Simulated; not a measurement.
# BaTiO3: one atom moved over a plane and further scans, part 2 of 2

This session takes BaTiO3 and sets out to map the energy of atom 1 (Ba) over a plane and see what random moves of the atoms cost.

DFT PBE, scalar-relativistic, plane waves, PAW. Earlier steps stand in the parts before.

## 13. Point rms move = 0.099 Å

Contents of input.yaml:

```yaml
crystal:
  lattice:
    - [3.9384529783, 0.046797945, -0.0518226957]
    - [0.046797945, 3.9333229762, -0.027924273]
    - [-0.0546373037, -0.0294409035, 4.1266051697]
  atoms:
    - { symbol: Ba, position: [0.020040544, -0.0006020643, 0.9776643393] }
    - { symbol: Ti, position: [0.4813635319, 0.4988788469, 0.4684158595] }
    - { symbol: O, position: [0.4781103445, 0.493263142, 0.063473135] }
    - { symbol: O, position: [0.5243260691, -0.0059349994, 0.5087557997] }
    - { symbol: O, position: [-0.0038404894, 0.5143950747, 0.5096908665] }
basis:
  ecutwfc: 420
kpoints:
  mp_grid: { grid: [8, 8, 6] }
hamiltonian:
  xc: pbe
scf:
  occupations: { method: gaussian, width: 0.05 }
output:
  forces: true
  stress: true
  eigenvalues: true
```

On the command line:

```sh
dft run input.yaml --threads 2 --pin off --max-ram 5120MiB --backend cpu --events-out ev --progress --plain --runs-dir out
```

The program printed, cut to the lines that bear on the results:

```text
Warning: RAYON_NUM_THREADS=2 ignored (pool sized by the plan → 2); use --threads N
[...]
Pseudopotentials: kind: paw
Pseudopotential: Ba, paw, valence charge 10, recommended cutoff 420 eV (normal), Ba.paw
Pseudopotential: Ti, paw, valence charge 12, recommended cutoff 420 eV (normal), Ti.paw
Pseudopotential: O, paw, valence charge 6, recommended cutoff 420 eV (normal), O.paw
Functional definition: PBE
[...]
Crystal: 5 atoms, lattice volume = 63.903 Å³
Basis set: ecut = 420 eV, 1261 PW (Γ), exchange–correlation on 54×54×60 points (8 copies of the dense FFT grid, shifted against one another)
Bands: 25, of which v1, the nominal top of the filled ones, is band 20 counted from 1 (19 counted from 0)
Symmetry: 1 space group operations
Space group: P1 (ITA 1), of the structure as read, at distance tolerance 4.0e-5 Å
k-points: 196 of 384 (time reversal used)
[...]
SCF iter   1: F=—  HF=-10159.148213 eV  |F-HF|=—  |Δ(HF+E_count)|=         —  Δρ=1.56e-3  dr2=6.47e-4  ethr=1.77e-3  ⟨swp⟩=6.1  Hψ=24542  notcnv=0
[...]
SCF iter   6: F=-10159.148863 eV  HF=-10159.148863 eV  |F-HF|=8.06e-10  |Δ(HF+E_count)|=   5.00e-8  Δρ=2.89e-6  dr2=3.62e-9  ethr=2.00e-10  ⟨swp⟩=3.3  Hψ=18330  notcnv=0
[...]
SCF converged after 6 iterations
Free energy (F): -10159.148863 eV
[...]
E sigma→0 (E₀):  -10159.148863 eV
Fermi energy:    11.812937 eV
[...]
--- Forces (eV/Å), atoms counted from 1 ---
  atom   1  Ba    -0.75237385     0.09219691     0.24491876
  atom   2  Ti     0.60084450    -0.01857175     2.55997396
  atom   3  O      0.31941632    -0.07482436    -3.88263684
  atom   4  O     -0.60803634     0.46772818     0.56397390
  atom   5  O      0.44016202    -0.46653792     0.51376454
[...]
--- Stress (GPa, compression-positive) ---
        9.636251      -2.728754       2.762588
       -2.728754       9.860479       1.739925
        2.762590       1.739925      20.815890
  P = ⅓ Tr σ = 13.4375 GPa (134.375 kbar)
--- Band table (eV; the first three rows and the last of 196) ---
[... band rows left out ...]
[...]
```

Run time: 16 s. Hardware: 2 threads of Arm Neoverse V2, shared host; peak memory 0.57 GiB.

## 14. Point rms move = 0.033 Å

Contents of input.yaml:

```yaml
crystal:
  lattice:
    - [3.9561050234, -0.0215729394, 0.0132351497]
    - [-0.0215729394, 3.9577981464, 0.0010943699]
    - [0.0139539806, 0.0011538076, 4.2113786738]
  atoms:
    - { symbol: Ba, position: [0.0005105778, -0.0061477673, 0.9857631237] }
    - { symbol: Ti, position: [0.4965362709, 0.4906209337, 0.4700868946] }
    - { symbol: O, position: [0.4972507028, 0.5081338907, 0.0434312899] }
    - { symbol: O, position: [0.5055555044, 0.0015095695, 0.5143054269] }
    - { symbol: O, position: [0.0001469441, 0.5058833734, 0.514413265] }
basis:
  ecutwfc: 420
kpoints:
  mp_grid: { grid: [8, 8, 6] }
hamiltonian:
  xc: pbe
scf:
  occupations: { method: gaussian, width: 0.05 }
output:
  forces: true
  stress: true
  eigenvalues: true
```

On the command line:

```sh
dft run input.yaml --threads 2 --pin off --max-ram 5120MiB --backend cpu --events-out ev --progress --plain --runs-dir out
```

The program printed, cut to the lines that bear on the results:

```text
[...]
SCF converged after 6 iterations
Free energy (F): -10159.592830 eV
[...]
E sigma→0 (E₀):  -10159.592830 eV
Fermi energy:    11.142316 eV
[...]
--- Forces (eV/Å), atoms counted from 1 ---
  atom   1  Ba    -0.05167275     0.07056127     0.05019647
  atom   2  Ti     0.01754414     0.05830803     0.03401223
  atom   3  O      0.04935124    -0.22762228    -0.44078927
  atom   4  O     -0.10404072     0.22441990     0.17502093
  atom   5  O      0.08881666    -0.12566475     0.18159024
[...]
--- Stress (GPa, compression-positive) ---
        2.980420       1.306951      -0.590738
        1.306951       3.131937       0.522206
       -0.590738       0.522206       2.308590
  P = ⅓ Tr σ = 2.8070 GPa (28.070 kbar)
--- Band table (eV; the first three rows and the last of 196) ---
  k-point 0: bands = ["-46.3136", "-22.6905", "-22.5396", "-22.5318", "-14.8710", "-6.8582", "-6.2792", "-6.1257", "-0.1052", "-0.0177", "0.0159", "7.5775", "7.7059", "7.7550", "8.3427", "8.3676", "8.7780", "9.1969", "9.5399", "9.6164", "12.1154", "12.6910", "12.7336", "14.3989"]
[...]
```

Wall time 15 s (2 threads of Arm Neoverse V2, shared host); peak memory 0.51 GiB.

## 15. At rms move = 0.047 Å

Contents of input.yaml:

```yaml
crystal:
  lattice:
    - [3.9302502264, -0.0091202346, 0.0264579333]
    - [-0.0091202346, 4.0618654512, 0.0183519934]
    - [0.0278949236, 0.0193487317, 4.1378710573]
  atoms:
    - { symbol: Ba, position: [-0.0042067094, 0.004956196, 0.9860356463] }
    - { symbol: Ti, position: [0.4854072735, 0.4887955697, 0.4626150362] }
    - { symbol: O, position: [0.5077605727, 0.5029083506, 0.0458033651] }
    - { symbol: O, position: [0.5023212501, -0.0022893557, 0.5172620227] }
    - { symbol: O, position: [0.0087176131, 0.5056292394, 0.5162839296] }
basis:
  ecutwfc: 420
kpoints:
  mp_grid: { grid: [8, 8, 6] }
hamiltonian:
  xc: pbe
scf:
  occupations: { method: gaussian, width: 0.05 }
output:
  forces: true
  stress: true
  eigenvalues: true
```

On the command line:

```sh
dft run input.yaml --threads 2 --pin off --max-ram 5120MiB --backend cpu --events-out ev --progress --plain --runs-dir out
```

The program printed, cut to the lines that bear on the results:

```text
Warning: RAYON_NUM_THREADS=2 ignored (pool sized by the plan → 2); use --threads N
[...]
[... 5 set-up lines as earlier in the session ...]
[...]
Crystal: 5 atoms, lattice volume = 66.053 Å³
Basis set: ecut = 420 eV, 1305 PW (Γ), exchange–correlation on 54×60×60 points (8 copies of the dense FFT grid, shifted against one another)
Bands: 25, of which v1, the nominal top of the filled ones, is band 20 counted from 1 (19 counted from 0)
[... 2 set-up lines as earlier in the session ...]
k-points: 196 of 384 (time reversal used)
[...]
SCF iter   1: F=—  HF=-10159.506063 eV  |F-HF|=—  |Δ(HF+E_count)|=         —  Δρ=1.38e-3  dr2=6.35e-4  ethr=1.77e-3  ⟨swp⟩=6.0  Hψ=24392  notcnv=0
[...]
SCF iter   6: F=-10159.506746 eV  HF=-10159.506746 eV  |F-HF|=4.47e-9  |Δ(HF+E_count)|=   6.04e-8  Δρ=3.74e-6  dr2=8.92e-9  ethr=2.50e-10  ⟨swp⟩=5.2  Hψ=17991  notcnv=0
[...]
SCF converged after 6 iterations
Free energy (F): -10159.506746 eV
[...]
E sigma→0 (E₀):  -10159.506746 eV
Fermi energy:    11.193603 eV
[...]
--- Forces (eV/Å), atoms counted from 1 ---
  atom   1  Ba    -0.01853541    -0.25390977    -0.03911085
  atom   2  Ti     0.23209711     0.11247533     1.62418784
  atom   3  O     -0.03811036    -0.08871483    -1.70172488
  atom   4  O      0.05277802     0.39579047    -0.05190786
  atom   5  O     -0.22822478    -0.16563052     0.16857287
[...]
--- Stress (GPa, compression-positive) ---
        5.593830       0.649752      -1.012892
        0.649752      -1.142504      -0.500254
       -1.012890      -0.500254       9.580101
  P = ⅓ Tr σ = 4.6771 GPa (46.771 kbar)
--- Band table (eV; the first three rows and the last of 196) ---
[... band rows left out ...]
[...]
```

It took 14 s on 2 threads of Arm Neoverse V2, shared host; peak memory 0.51 GiB.

## 16. rms move = 0.267 Å

Contents of input.yaml:

```yaml
crystal:
  lattice:
    - [4.1795291432, 0.2002607563, -0.3596873491]
    - [0.2002607563, 4.0196274408, -0.1243064091]
    - [-0.3792227838, -0.1310577718, 4.3095494629]
  atoms:
    - { symbol: Ba, position: [0.0193762235, -0.0215394758, 1.0170782637] }
    - { symbol: Ti, position: [0.4412363028, 0.5534853298, 0.4697281141] }
    - { symbol: O, position: [0.5890346404, 0.4805441764, 0.0124947645] }
    - { symbol: O, position: [0.4374236911, 0.0163586706, 0.5148056042] }
    - { symbol: O, position: [0.0129291423, 0.471151299, 0.5138932534] }
basis:
  ecutwfc: 420
kpoints:
  mp_grid: { grid: [8, 8, 6] }
hamiltonian:
  xc: pbe
scf:
  occupations: { method: gaussian, width: 0.05 }
output:
  forces: true
  stress: true
  eigenvalues: true
```

On the command line:

```sh
dft run input.yaml --threads 2 --pin off --max-ram 5120MiB --backend cpu --events-out ev --progress --plain --runs-dir out
```

The program printed, cut to the lines that bear on the results:

```text
[...]
SCF converged after 6 iterations
Free energy (F): -10157.225558 eV
[...]
E sigma→0 (E₀):  -10157.225558 eV
Fermi energy:    9.949395 eV
[...]
--- Forces (eV/Å), atoms counted from 1 ---
  atom   1  Ba    -1.54848557     0.71657625    -1.64618482
  atom   2  Ti     1.37377121    -1.21578068     1.75971134
  atom   3  O     -1.92333869     0.92112257     0.40515467
  atom   4  O      1.20549619    -2.10932386    -0.07287133
  atom   5  O      0.89259274     1.68737684    -0.44582298
[...]
--- Stress (GPa, compression-positive) ---
       -6.183340     -10.512616      18.999628
      -10.512616      -2.289641       2.719680
       18.999628       2.719684      -7.678336
  P = ⅓ Tr σ = -5.3838 GPa (-53.838 kbar)
--- Band table (eV; the first three rows and the last of 196) ---
  k-point 0: bands = ["-47.8936", "-24.2199", "-24.1490", "-24.0038", "-16.1907", "-8.0440", "-7.1906", "-6.5554", "-1.6448", "-1.3831", "-1.1667", "6.0061", "6.6169", "6.7027", "7.3089", "7.3717", "7.4901", "7.9364", "8.5124", "8.8135", "10.6777", "11.3147", "11.7585", "12.3192"]
[...]
```

Run time: 15 s. Hardware: 2 threads of Arm Neoverse V2, shared host; peak memory 0.53 GiB.

## 17. At rms move = 0.391 Å

Contents of input.yaml:

```yaml
crystal:
  lattice:
    - [3.9651127151, 0.0005434174, 0.0379416924]
    - [0.0005434174, 3.965573, -0.029037245]
    - [0.0400023917, -0.0306143235, 4.1801341943]
  atoms:
    - { symbol: Ba, position: [0.0171647515, 0.0212809723, 1.0177369995] }
    - { symbol: Ti, position: [0.5290331681, 0.5464436339, 0.5197507386] }
    - { symbol: O, position: [0.4631341706, 0.409183592, 0.0511782281] }
    - { symbol: O, position: [0.5666204937, -0.0357068476, 0.4008785374] }
    - { symbol: O, position: [-0.0759525838, 0.5587986494, 0.5384554964] }
basis:
  ecutwfc: 420
kpoints:
  mp_grid: { grid: [8, 8, 6] }
hamiltonian:
  xc: pbe
scf:
  occupations: { method: gaussian, width: 0.05 }
output:
  forces: true
  stress: true
  eigenvalues: true
```

On the command line:

```sh
dft run input.yaml --threads 2 --pin off --max-ram 5120MiB --backend cpu --events-out ev --progress --plain --runs-dir out
```

The program printed, cut to the lines that bear on the results:

```text
Warning: RAYON_NUM_THREADS=2 ignored (pool sized by the plan → 2); use --threads N
[...]
[... 5 set-up lines as earlier in the session ...]
[...]
Crystal: 5 atoms, lattice volume = 65.719 Å³
Basis set: ecut = 420 eV, 1285 PW (Γ), exchange–correlation on 54×54×60 points (8 copies of the dense FFT grid, shifted against one another)
Bands: 25, of which v1, the nominal top of the filled ones, is band 20 counted from 1 (19 counted from 0)
[... 2 set-up lines as earlier in the session ...]
k-points: 196 of 384 (time reversal used)
[...]
SCF iter   1: F=—  HF=-10156.571220 eV  |F-HF|=—  |Δ(HF+E_count)|=         —  Δρ=5.83e-3  dr2=1.79e-2  ethr=1.77e-3  ⟨swp⟩=6.1  Hψ=24623  notcnv=0
[...]
SCF iter   6: F=-10156.569048 eV  HF=-10156.569048 eV  |F-HF|=1.64e-8  |Δ(HF+E_count)|=   2.56e-7  Δρ=9.81e-6  dr2=5.60e-8  ethr=2.50e-10  ⟨swp⟩=4.2  Hψ=21975  notcnv=0
[...]
SCF converged after 6 iterations
Free energy (F): -10156.569048 eV
[...]
E sigma→0 (E₀):  -10156.569048 eV
Fermi energy:    11.782472 eV
[...]
--- Forces (eV/Å), atoms counted from 1 ---
  atom   1  Ba    -0.26036536    -0.58984894    -0.44334977
  atom   2  Ti    -6.67684156    -2.27033857    -1.12197215
  atom   3  O      0.57440493     2.54290103    -1.69689891
  atom   4  O     -2.79198187     2.21856003     2.22171352
  atom   5  O      9.15481124    -1.90120003     1.04048937
[...]
--- Stress (GPa, compression-positive) ---
       45.854361      -1.350890       1.972469
       -1.350904      25.052575      -3.764829
        1.972476      -3.764833       2.258405
  P = ⅓ Tr σ = 24.3884 GPa (243.884 kbar)
--- Band table (eV; the first three rows and the last of 196) ---
[... band rows left out ...]
[...]
```

Wall time 14 s (2 threads of Arm Neoverse V2, shared host); peak memory 0.51 GiB.

## 18. Variant: occupations.method fermi_dirac, occupations.width 0.2

Changes to input.yaml since step 17:

```diff
@@ -18,6 +18,6 @@
 scf:
-  occupations: { method: gaussian, width: 0.05 }
+  occupations: { method: fermi_dirac, width: 0.2 }
 output:
   forces: true
+  eigenvalues: true
   stress: true
-  eigenvalues: true
```

On the command line:

```sh
dft run input.yaml --threads 2 --pin off --max-ram 5120MiB --backend cpu --events-out ev --progress --plain --runs-dir out
```

The program printed, cut to the lines that bear on the results:

```text
Warning: RAYON_NUM_THREADS=2 ignored (pool sized by the plan → 2); use --threads N
band count auto-derived: 26 (N_el = 40.0; filled up to band 20; 25 by the electrons, moments and atoms)
[...]
[... 5 set-up lines as earlier in the session ...]
[...]
Crystal: 5 atoms, lattice volume = 65.719 Å³
Basis set: ecut = 420 eV, 1285 PW (Γ), exchange–correlation on 54×54×60 points (8 copies of the dense FFT grid, shifted against one another)
Bands: 26, of which v1, the nominal top of the filled ones, is band 20 counted from 1 (19 counted from 0)
[... 1 set-up line as earlier in the session ...]
[...]
SCF iter   6: F=-10156.569215 eV  HF=-10156.569215 eV  |F-HF|=1.17e-8  |Δ(HF+E_count)|=   2.81e-7  Δρ=8.96e-6  dr2=5.02e-8  ethr=2.50e-10  ⟨swp⟩=7.3  Hψ=27896  notcnv=0
[...]
SCF converged after 6 iterations
Free energy (F): -10156.569215 eV
[...]
E sigma→0 (E₀):  -10156.568431 eV
Entropy (-TS):   -0.001568 eV (-0.314 meV/atom)
Fermi energy:    11.806348 eV
[...]
--- Forces (eV/Å), atoms counted from 1 ---
  atom   1  Ba    -0.26042871    -0.58990043    -0.44343500
  atom   2  Ti    -6.67831090    -2.27181907    -1.12120615
  atom   3  O      0.57449652     2.54271365    -1.69663474
  atom   4  O     -2.79145749     2.21989252     2.22074679
  atom   5  O      9.15572869    -1.90085076     1.04050792
[...]
--- Stress (GPa, compression-positive) ---
       45.858465      -1.348824       1.972700
       -1.348837      25.055401      -3.766064
        1.972705      -3.766068       2.262050
  P = ⅓ Tr σ = 24.3920 GPa (243.920 kbar)
--- Band table (eV; the first three rows and the last of 196) ---
[... band rows left out ...]
[...]
```

It took 16 s on 2 threads of Arm Neoverse V2, shared host; peak memory 0.52 GiB.

```tsv
run	ending	energy change	pressure (GPa)	gap (eV)	force (eV/Å)	cycles	time
step 17	converged	0	24.4	2.63	9.41	6	14 s
variant	converged	+0.1 meV/atom (σ→0)	24.4	2.63	9.41	6	16 s
```

Changing the smearing hardly moves the energy: +0.1 meV/atom.

## 19. All points together

Collected from the runs (energy zero: the undisturbed cell):

```tsv
rms move (Å)	ΔE (meV/atom)	largest force (eV/Å)	shortest distance (Å)	pressure (GPa)	gap on the mesh (eV)
0.000	0.0	0.00	1.81	0.0	1.84
0.033	5.2	0.50	1.80	2.8	1.95
0.047	22.5	1.70	1.73	4.7	2.14
0.099	94.0	3.90	1.67	13.4	2.24
0.267	478.7	2.54	1.86	-5.4	1.46
0.391	610.0	9.41	1.57	24.4	2.63
```

## 20. Summary of results

This closing draws on all 2 parts.

| quantity | value |
| --- | --- |
| highest point (one atom moved over a plane) | 1.505 eV/cell at (p, q) = (-0.450, -0.450) |
| lowest point away from the origin (one atom moved over a plane) | 0.137 eV/cell at (-0.225, 0.000) |
| costliest cell (rattled cells) | 610.0 meV/atom at an rms move of 0.391 Å |
| step 5, run with max_iter 1 (against step 4) | not converged, 1 SCF cycle |
| step 18, run with occupations.method fermi_dirac, occupations.width 0.2 (against step 17) | +0.1 meV/atom |

One atom moved over a plane: the undisturbed cell is the lowest computed point. Read as harmonic, the points at ±0.225 Å give force constants of 5.41 eV/Å² along p and 5.41 eV/Å² along q, so the site is nearly isotropic in this plane. The gap on the mesh runs from 1.70 to 1.85 eV over the map. Rattled cells: the cost runs from 5.2 to 610.0 meV/atom. Energy over the square of the rms move lies between 4.0 and 10.3 eV/Å² per atom; a harmonic solid under isotropic random moves would keep it roughly constant, while strain and close contacts change it. The gap on the mesh stays between 1.46 and 2.63 eV.
